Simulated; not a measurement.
**C₃H₆BN: a short trajectory**

Aim: follow C₃H₆BN for 20 steps with a Langevin thermostat (700 K) and see how far bonds stretch and how energy moves between motion and potential.

The runs use an electronic-structure code, Gaussian basis; r2SCAN/6-31G* with rVV10 dispersion.

### Step 1. Structure used throughout

An earlier PBE0-D4 in a triple-zeta def2 set relaxation fixed the geometry.

SMILES `BNC=C=C`, 11 atoms, charge 0, spin multiplicity 1.

Atoms are counted from 1 here; the program's logs count them from 0.

Bond lengths: B1–N2 1.393 Å, B1–H6 1.194 Å, B1–H7 1.196 Å, N2–C3 1.399 Å, N2–H8 1.009 Å, C3–C4 1.306 Å, C3–H9 1.086 Å, C4–C5 1.300 Å, C5–H10 1.087 Å, C5–H11 1.087 Å. Angles: N2–B1–H6 118.5°, N2–B1–H7 118.6°, H6–B1–H7 122.9°, B1–N2–C3 126.0°, B1–N2–H8 120.2°, C3–N2–H8 113.8°, N2–C3–C4 125.1°, N2–C3–H9 114.5°, C4–C3–H9 120.4°, C3–C4–C5 179.4°, C4–C5–H10 121.6°, C4–C5–H11 121.6°, H10–C5–H11 116.9°.

### Step 2. The run

in.yaml

```yaml
crystal:
  periodic: [false, false, false]
  atoms:
    - {symbol: B, position_ang: [-0.579283, 1.543493, 1.696697]}
    - {symbol: N, position_ang: [-0.030573, 0.492053, 0.966698]}
    - {symbol: C, position_ang: [-0.288980, 0.199931, -0.376702]}
    - {symbol: C, position_ang: [0.236262, -0.791822, -1.044863]}
    - {symbol: C, position_ang: [0.751326, -1.774522, -1.721634]}
    - {symbol: H, position_ang: [-0.262771, 1.667495, 2.841705]}
    - {symbol: H, position_ang: [-1.345575, 2.281581, 1.150249]}
    - {symbol: H, position_ang: [0.618763, -0.144600, 1.404573]}
    - {symbol: H, position_ang: [-0.986347, 0.878172, -0.858554]}
    - {symbol: H, position_ang: [1.681299, -1.659908, -2.272787]}
    - {symbol: H, position_ang: [0.271179, -2.748871, -1.764684]}
basis:
  gaussian: {orbitals: "6-31G*"}
hamiltonian: {xc: {name: r2SCAN}, dispersion: rvv10}
md: {timestep: 0.5 fs, n_steps: 20, ensemble: nvt_langevin, temperature: 700, initial_velocities: maxwell_boltzmann, friction: 0.01, seed: 959}
```

Run with:

```bash
$ dft run in.yaml --threads 2 --pin off --events-out ev --progress --plain --max-ram 4352MiB
```

The program printed:

```text
Functional definition: r2SCAN+rVV10
  name "r2SCAN+rVV10"
  cite "Furness, Kaplan, Ning, Perdew & Sun, J. Phys. Chem. Lett. 11, 8208 (2020) doi:10.1021/acs.jpclett.0c02405"
  cite "Furness, Kaplan, Ning, Perdew & Sun, J. Phys. Chem. Lett. 11, 9248 (2020) doi:10.1021/acs.jpclett.0c03077"
  cite "Vydrov & Van Voorhis, J. Chem. Phys. 133, 244103 (2010) doi:10.1063/1.3521275"
  cite "Sabatini, Gorni & de Gironcoli, Phys. Rev. B 87, 041108(R) (2013) doi:10.1103/PhysRevB.87.041108"
  cite "Ning et al., Phys. Rev. B 106, 075422 (2022) doi:10.1103/PhysRevB.106.075422"
  parent "r2scan"
  parameter k0 = 0.174
  parameter k1 = 0.065
  parameter a1 = 4.9479
  exchange = r2scan_x(k0 = k0, k1 = k1, a1 = a1)
  correlation = r2scan_c + rvv10(11.95, 0.0093)
1078 factors; their error is unknown
mean field evaluation 1: about -5362.7005 eV, gradient 5.2e1 eV
mean field evaluation 2: about -5357.6127 eV, gradient 6.9e1 eV
mean field evaluation 4: about -5368.9363 eV, gradient 4.3e0 eV
mean field evaluation 8: about -5368.9917 eV, gradient 2.1e-1 eV
mean field evaluation 16: about -5368.9148 eV, gradient 2.5e-4 eV
mean field -5368.91476784 eV, -197.3039785370 hartree, gradient 1.8e-5 eV, S^2 0.000000; 0 other end points of the search recorded, 0 dependent functions left out
the calculation of the forces begins
reference -5368.91477522 eV, -197.3039788081 hartree; 18, 18 occupied and 69, 69 virtual orbitals, 1078 factors
md step     0: t =     0.00 fs  T =   636.4 K  F+E_penalty+E_count = -5368.91476784 eV  E_kin = 0.904820 eV  (29 SCF iters)
these checks for a lower state are left out or cut short: starts, cluster_reference, orbital_swaps, neighbouring_geometries, increment
1078 factors; their error is unknown
mean field -5368.90154332 eV, -197.3034925449 hartree, gradient 2.1e-5 eV, S^2 0.000000; 0 other end points of the search recorded, 0 dependent functions left out
the calculation of the forces begins
reference -5368.90155070 eV, -197.3034928161 hartree; 18, 18 occupied and 69, 69 virtual orbitals, 1078 factors
md step     1: t =     0.50 fs  T =   620.7 K  F+E_penalty+E_count = -5368.90154332 eV  E_kin = 0.882496 eV  (32 SCF iters)
these checks for a lower state are left out or cut short: starts, cluster_reference, orbital_swaps, neighbouring_geometries, increment
1078 factors; their error is unknown
mean field evaluation 32: about -5368.8525 eV, gradient 2.1e-5 eV
mean field -5368.85254584 eV, -197.3016919207 hartree, gradient 2.2e-5 eV, S^2 0.000000; 0 other end points of the search recorded, 0 dependent functions left out
the calculation of the forces begins
reference -5368.85255323 eV, -197.3016921921 hartree; 18, 18 occupied and 69, 69 virtual orbitals, 1078 factors
md step     2: t =     1.00 fs  T =   586.5 K  F+E_penalty+E_count = -5368.85254584 eV  E_kin = 0.833851 eV  (31 SCF iters)
these checks for a lower state are left out or cut short: starts, cluster_reference, orbital_swaps, neighbouring_geometries, increment
1078 factors; their error is unknown
mean field -5368.77649007 eV, -197.2988969226 hartree, gradient 2.3e-5 eV, S^2 0.000000; 0 other end points of the search recorded, 0 dependent functions left out
the calculation of the forces begins
reference -5368.77649746 eV, -197.2988971942 hartree; 18, 18 occupied and 69, 69 virtual orbitals, 1078 factors
md step     3: t =     1.50 fs  T =   525.5 K  F+E_penalty+E_count = -5368.77649007 eV  E_kin = 0.747171 eV  (31 SCF iters)
these checks for a lower state are left out or cut short: starts, cluster_reference, orbital_swaps, neighbouring_geometries, increment
1078 factors; their error is unknown
mean field -5368.69388314 eV, -197.2958611740 hartree, gradient 2.3e-5 eV, S^2 0.000000; 0 other end points of the search recorded, 0 dependent functions left out
the calculation of the forces begins
reference -5368.69389054 eV, -197.2958614460 hartree; 18, 18 occupied and 69, 69 virtual orbitals, 1078 factors
md step     4: t =     2.00 fs  T =   439.9 K  F+E_penalty+E_count = -5368.69388314 eV  E_kin = 0.625450 eV  (31 SCF iters)
these checks for a lower state are left out or cut short: starts, cluster_reference, orbital_swaps, neighbouring_geometries, increment
1078 factors; their error is unknown
mean field -5368.62930471 eV, -197.2934879606 hartree, gradient 2.3e-5 eV, S^2 0.000000; 0 other end points of the search recorded, 0 dependent functions left out
the calculation of the forces begins
reference -5368.62931212 eV, -197.2934882329 hartree; 18, 18 occupied and 69, 69 virtual orbitals, 1078 factors
md step     5: t =     2.50 fs  T =   402.8 K  F+E_penalty+E_count = -5368.62930471 eV  E_kin = 0.572720 eV  (33 SCF iters)
these checks for a lower state are left out or cut short: starts, cluster_reference, orbital_swaps, neighbouring_geometries, increment
1078 factors; their error is unknown
mean field -5368.59377031 eV, -197.2921820953 hartree, gradient 2.4e-5 eV, S^2 0.000000; 0 other end points of the search recorded, 0 dependent functions left out
the calculation of the forces begins
reference -5368.59377773 eV, -197.2921823681 hartree; 18, 18 occupied and 69, 69 virtual orbitals, 1078 factors
md step     6: t =     3.00 fs  T =   377.3 K  F+E_penalty+E_count = -5368.59377031 eV  E_kin = 0.536507 eV  (33 SCF iters)
these checks for a lower state are left out or cut short: starts, cluster_reference, orbital_swaps, neighbouring_geometries, increment
1078 factors; their error is unknown
mean field evaluation 64: about -5368.5822 eV, gradient 3.8e-1 eV
mean field -5368.58246997 eV, -197.2917668154 hartree, gradient 2.4e-5 eV, S^2 0.000000; 0 other end points of the search recorded, 0 dependent functions left out
the calculation of the forces begins
reference -5368.58247740 eV, -197.2917670887 hartree; 18, 18 occupied and 69, 69 virtual orbitals, 1078 factors
md step     7: t =     3.50 fs  T =   363.5 K  F+E_penalty+E_count = -5368.58246997 eV  E_kin = 0.516775 eV  (32 SCF iters)
these checks for a lower state are left out or cut short: starts, cluster_reference, orbital_swaps, neighbouring_geometries, increment
1078 factors; their error is unknown
mean field -5368.58475449 eV, -197.2918507701 hartree, gradient 2.5e-5 eV, S^2 0.000000; 0 other end points of the search recorded, 0 dependent functions left out
the calculation of the forces begins
reference -5368.58476194 eV, -197.2918510438 hartree; 18, 18 occupied and 69, 69 virtual orbitals, 1078 factors
md step     8: t =     4.00 fs  T =   381.7 K  F+E_penalty+E_count = -5368.58475449 eV  E_kin = 0.542670 eV  (33 SCF iters)
these checks for a lower state are left out or cut short: starts, cluster_reference, orbital_swaps, neighbouring_geometries, increment
1078 factors; their error is unknown
mean field -5368.58876472 eV, -197.2919981432 hartree, gradient 2.5e-5 eV, S^2 0.000000; 0 other end points of the search recorded, 0 dependent functions left out
the calculation of the forces begins
reference -5368.58877218 eV, -197.2919984173 hartree; 18, 18 occupied and 69, 69 virtual orbitals, 1078 factors
md step     9: t =     4.50 fs  T =   365.9 K  F+E_penalty+E_count = -5368.58876472 eV  E_kin = 0.520295 eV  (31 SCF iters)
these checks for a lower state are left out or cut short: starts, cluster_reference, orbital_swaps, neighbouring_geometries, increment
1078 factors; their error is unknown
mean field -5368.59152093 eV, -197.2920994323 hartree, gradient 2.6e-5 eV, S^2 0.000000; 0 other end points of the search recorded, 0 dependent functions left out
the calculation of the forces begins
reference -5368.59152840 eV, -197.2920997067 hartree; 18, 18 occupied and 69, 69 virtual orbitals, 1078 factors
md step    10: t =     5.00 fs  T =   383.5 K  F+E_penalty+E_count = -5368.59152093 eV  E_kin = 0.545267 eV  (31 SCF iters)
these checks for a lower state are left out or cut short: starts, cluster_reference, orbital_swaps, neighbouring_geometries, increment
1078 factors; their error is unknown
mean field evaluation 96: about -5368.5917 eV, gradient 2.6e-5 eV
mean field -5368.59172921 eV, -197.2921070864 hartree, gradient 2.6e-5 eV, S^2 0.000000; 0 other end points of the search recorded, 0 dependent functions left out
the calculation of the forces begins
reference -5368.59173668 eV, -197.2921073609 hartree; 18, 18 occupied and 69, 69 virtual orbitals, 1078 factors
md step    11: t =     5.50 fs  T =   372.7 K  F+E_penalty+E_count = -5368.59172921 eV  E_kin = 0.529881 eV  (32 SCF iters)
these checks for a lower state are left out or cut short: starts, cluster_reference, orbital_swaps, neighbouring_geometries, increment
1078 factors; their error is unknown
mean field -5368.58644782 eV, -197.2919129988 hartree, gradient 2.5e-5 eV, S^2 0.000000; 0 other end points of the search recorded, 0 dependent functions left out
the calculation of the forces begins
reference -5368.58645529 eV, -197.2919132732 hartree; 18, 18 occupied and 69, 69 virtual orbitals, 1078 factors
md step    12: t =     6.00 fs  T =   368.5 K  F+E_penalty+E_count = -5368.58644782 eV  E_kin = 0.523999 eV  (31 SCF iters)
these checks for a lower state are left out or cut short: starts, cluster_reference, orbital_swaps, neighbouring_geometries, increment
1078 factors; their error is unknown
mean field -5368.57573570 eV, -197.2915193357 hartree, gradient 2.5e-5 eV, S^2 0.000000; 0 other end points of the search recorded, 0 dependent functions left out
the calculation of the forces begins
reference -5368.57574316 eV, -197.2915196098 hartree; 18, 18 occupied and 69, 69 virtual orbitals, 1078 factors
md step    13: t =     6.50 fs  T =   355.2 K  F+E_penalty+E_count = -5368.57573570 eV  E_kin = 0.505045 eV  (32 SCF iters)
these checks for a lower state are left out or cut short: starts, cluster_reference, orbital_swaps, neighbouring_geometries, increment
1078 factors; their error is unknown
mean field -5368.55775952 eV, -197.2908587234 hartree, gradient 2.5e-5 eV, S^2 0.000000; 0 other end points of the search recorded, 0 dependent functions left out
the calculation of the forces begins
reference -5368.55776697 eV, -197.2908589970 hartree; 18, 18 occupied and 69, 69 virtual orbitals, 1078 factors
md step    14: t =     7.00 fs  T =   358.8 K  F+E_penalty+E_count = -5368.55775952 eV  E_kin = 0.510209 eV  (31 SCF iters)
these checks for a lower state are left out or cut short: starts, cluster_reference, orbital_swaps, neighbouring_geometries, increment
1078 factors; their error is unknown
mean field -5368.53043844 eV, -197.2898546920 hartree, gradient 2.4e-5 eV, S^2 0.000000; 0 other end points of the search recorded, 0 dependent functions left out
the calculation of the forces begins
reference -5368.53044587 eV, -197.2898549651 hartree; 18, 18 occupied and 69, 69 virtual orbitals, 1078 factors
md step    15: t =     7.50 fs  T =   327.6 K  F+E_penalty+E_count = -5368.53043844 eV  E_kin = 0.465806 eV  (32 SCF iters)
these checks for a lower state are left out or cut short: starts, cluster_reference, orbital_swaps, neighbouring_geometries, increment
1078 factors; their error is unknown
mean field evaluation 128: about -5368.4940 eV, gradient 2.1e-4 eV
mean field -5368.49399569 eV, -197.2885154456 hartree, gradient 2.4e-5 eV, S^2 0.000000; 0 other end points of the search recorded, 0 dependent functions left out
the calculation of the forces begins
reference -5368.49400310 eV, -197.2885157181 hartree; 18, 18 occupied and 69, 69 virtual orbitals, 1078 factors
md step    16: t =     8.00 fs  T =   344.5 K  F+E_penalty+E_count = -5368.49399569 eV  E_kin = 0.489825 eV  (33 SCF iters)
these checks for a lower state are left out or cut short: starts, cluster_reference, orbital_swaps, neighbouring_geometries, increment
1078 factors; their error is unknown
mean field -5368.45206936 eV, -197.2869746815 hartree, gradient 2.4e-5 eV, S^2 0.000000; 0 other end points of the search recorded, 0 dependent functions left out
the calculation of the forces begins
reference -5368.45207676 eV, -197.2869749533 hartree; 18, 18 occupied and 69, 69 virtual orbitals, 1078 factors
md step    17: t =     8.50 fs  T =   302.4 K  F+E_penalty+E_count = -5368.45206936 eV  E_kin = 0.429948 eV  (32 SCF iters)
these checks for a lower state are left out or cut short: starts, cluster_reference, orbital_swaps, neighbouring_geometries, increment
1078 factors; their error is unknown
mean field -5368.41048313 eV, -197.2854464157 hartree, gradient 2.4e-5 eV, S^2 0.000000; 0 other end points of the search recorded, 0 dependent functions left out
the calculation of the forces begins
reference -5368.41049051 eV, -197.2854466869 hartree; 18, 18 occupied and 69, 69 virtual orbitals, 1078 factors
1078 factors; their error is unknown
mean field evaluation 160: about -5368.4889 eV, gradient 2.1e-1 eV
mean field -5368.41048313 eV, -197.2854464157 hartree, gradient 2.4e-5 eV, S^2 0.000000; 1 other end points of the search recorded, 0 dependent functions left out
the calculation of the forces begins
reference -5368.41049051 eV, -197.2854466869 hartree; 18, 18 occupied and 69, 69 virtual orbitals, 1078 factors
md step    18: t =     9.00 fs  T =   279.6 K  F+E_penalty+E_count = -5368.41048313 eV  E_kin = 0.397617 eV  (50 SCF iters)
these checks for a lower state are left out or cut short: starts, cluster_reference, orbital_swaps, neighbouring_geometries, increment
1078 factors; their error is unknown
mean field -5368.37409518 eV, -197.2841091830 hartree, gradient 2.5e-5 eV, S^2 0.000000; 0 other end points of the search recorded, 0 dependent functions left out
the calculation of the forces begins
reference -5368.37410254 eV, -197.2841094537 hartree; 18, 18 occupied and 69, 69 virtual orbitals, 1078 factors
md step    19: t =     9.50 fs  T =   274.5 K  F+E_penalty+E_count = -5368.37409518 eV  E_kin = 0.390298 eV  (33 SCF iters)
these checks for a lower state are left out or cut short: starts, cluster_reference, orbital_swaps, neighbouring_geometries, increment
1078 factors; their error is unknown
mean field -5368.34957137 eV, -197.2832079500 hartree, gradient 2.5e-5 eV, S^2 0.000000; 0 other end points of the search recorded, 0 dependent functions left out
the calculation of the forces begins
reference -5368.34957872 eV, -197.2832082201 hartree; 18, 18 occupied and 69, 69 virtual orbitals, 1078 factors
1078 factors; their error is unknown
mean field evaluation 192: about -5368.3496 eV, gradient 2.5e-5 eV
mean field -5368.34957137 eV, -197.2832079500 hartree, gradient 2.5e-5 eV, S^2 0.000000; 1 other end points of the search recorded, 0 dependent functions left out
the calculation of the forces begins
reference -5368.34957872 eV, -197.2832082201 hartree; 18, 18 occupied and 69, 69 virtual orbitals, 1078 factors
md step    20: t =    10.00 fs  T =   260.1 K  F+E_penalty+E_count = -5368.34957137 eV  E_kin = 0.369795 eV  (50 SCF iters)
Total energy: -5368.34957872 eV, -197.2832082201 hartree
Atom 0 at    -0.639112     1.508324     1.776034 Å, force     1.076661    -1.646802    -1.556089 eV/Å
Atom 1 at    -0.023224     0.477934     0.983548 Å, force    -0.597276     0.101021    -0.223834 eV/Å
Atom 2 at    -0.343373     0.212226    -0.412813 Å, force     1.390921     0.353138     0.584820 eV/Å
Atom 3 at     0.285158    -0.722634    -1.125297 Å, force     0.532370    -1.434648    -0.353753 eV/Å
Atom 4 at     0.832540    -1.811868    -1.718693 Å, force    -0.079482     3.401240     0.240128 eV/Å
Atom 5 at    -0.615610     1.620085     2.920228 Å, force     0.546594    -0.213246     1.260674 eV/Å
Atom 6 at    -1.157117     2.291318     1.137772 Å, force    -1.276863     1.175123    -0.914872 eV/Å
Atom 7 at     0.712455    -0.141389     1.338258 Å, force    -0.600290    -0.021853     0.011088 eV/Å
Atom 8 at    -0.996882     0.970386    -0.876810 Å, force     0.240079    -0.383686     0.254275 eV/Å
Atom 9 at     1.777350    -1.785191    -2.303699 Å, force    -0.439597     0.204722     0.567258 eV/Å
Atom 10 at     0.206140    -2.624966    -1.941247 Å, force    -0.793118    -1.535011     0.130305 eV/Å
Dipole moment:     0.144173    -0.218286    -0.130423 e Å
```

It took 99 s on 2 threads of Arm Neoverse V2, shared host.

### Step 3. The trajectory

Step by step, with energies from the first frame:

```
time (fs)  T (K)  potential (meV)  B1–H7 (Å)
      0.0    636              0.0      1.196
      0.5    621             13.2      1.210
      1.0    586             62.2      1.223
      1.5    525            138.3      1.236
      2.0    440            220.9      1.247
      2.5    403            285.5      1.256
      3.0    377            321.0      1.262
      3.5    363            332.3      1.265
      4.0    382            330.0      1.265
      4.5    366            326.0      1.265
      5.0    383            323.2      1.262
      5.5    373            323.0      1.255
      6.0    369            328.3      1.245
      6.5    355            339.0      1.233
      7.0    359            357.0      1.218
      7.5    328            384.3      1.203
      8.0    344            420.8      1.188
      8.5    302            462.7      1.173
      9.0    280            504.3      1.158
      9.5    274            540.7      1.145
     10.0    260            565.2      1.135
```

Positions (Å) and forces (eV/Å) at 10.0 fs:

```xyz
11

B    -0.639    1.508    1.776    1.077   -1.647   -1.556
N    -0.023    0.478    0.984   -0.597    0.101   -0.224
C    -0.343    0.212   -0.413    1.391    0.353    0.585
C     0.285   -0.723   -1.125    0.532   -1.435   -0.354
C     0.833   -1.812   -1.719   -0.079    3.401    0.240
H    -0.616    1.620    2.920    0.547   -0.213    1.261
H    -1.157    2.291    1.138   -1.277    1.175   -0.915
H     0.712   -0.141    1.338   -0.600   -0.022    0.011
H    -0.997    0.970   -0.877    0.240   -0.384    0.254
H     1.777   -1.785   -2.304   -0.440    0.205    0.567
H     0.206   -2.625   -1.941   -0.793   -1.535    0.130
```

### Step 4. Summary of results

```
                         quantity                          value
                           length             20 steps of 0.5 fs
temperature, first and last frame                     636, 260 K
         temperature, second half  mean 330 K, from 260 to 383 K
           swing of the potential                        565 meV
                   range of B1–H7               1.135 to 1.265 Å
```

B1–H7 swings most, by 0.13 Å; no bond breaks. A run of 10 fs gives no averages.
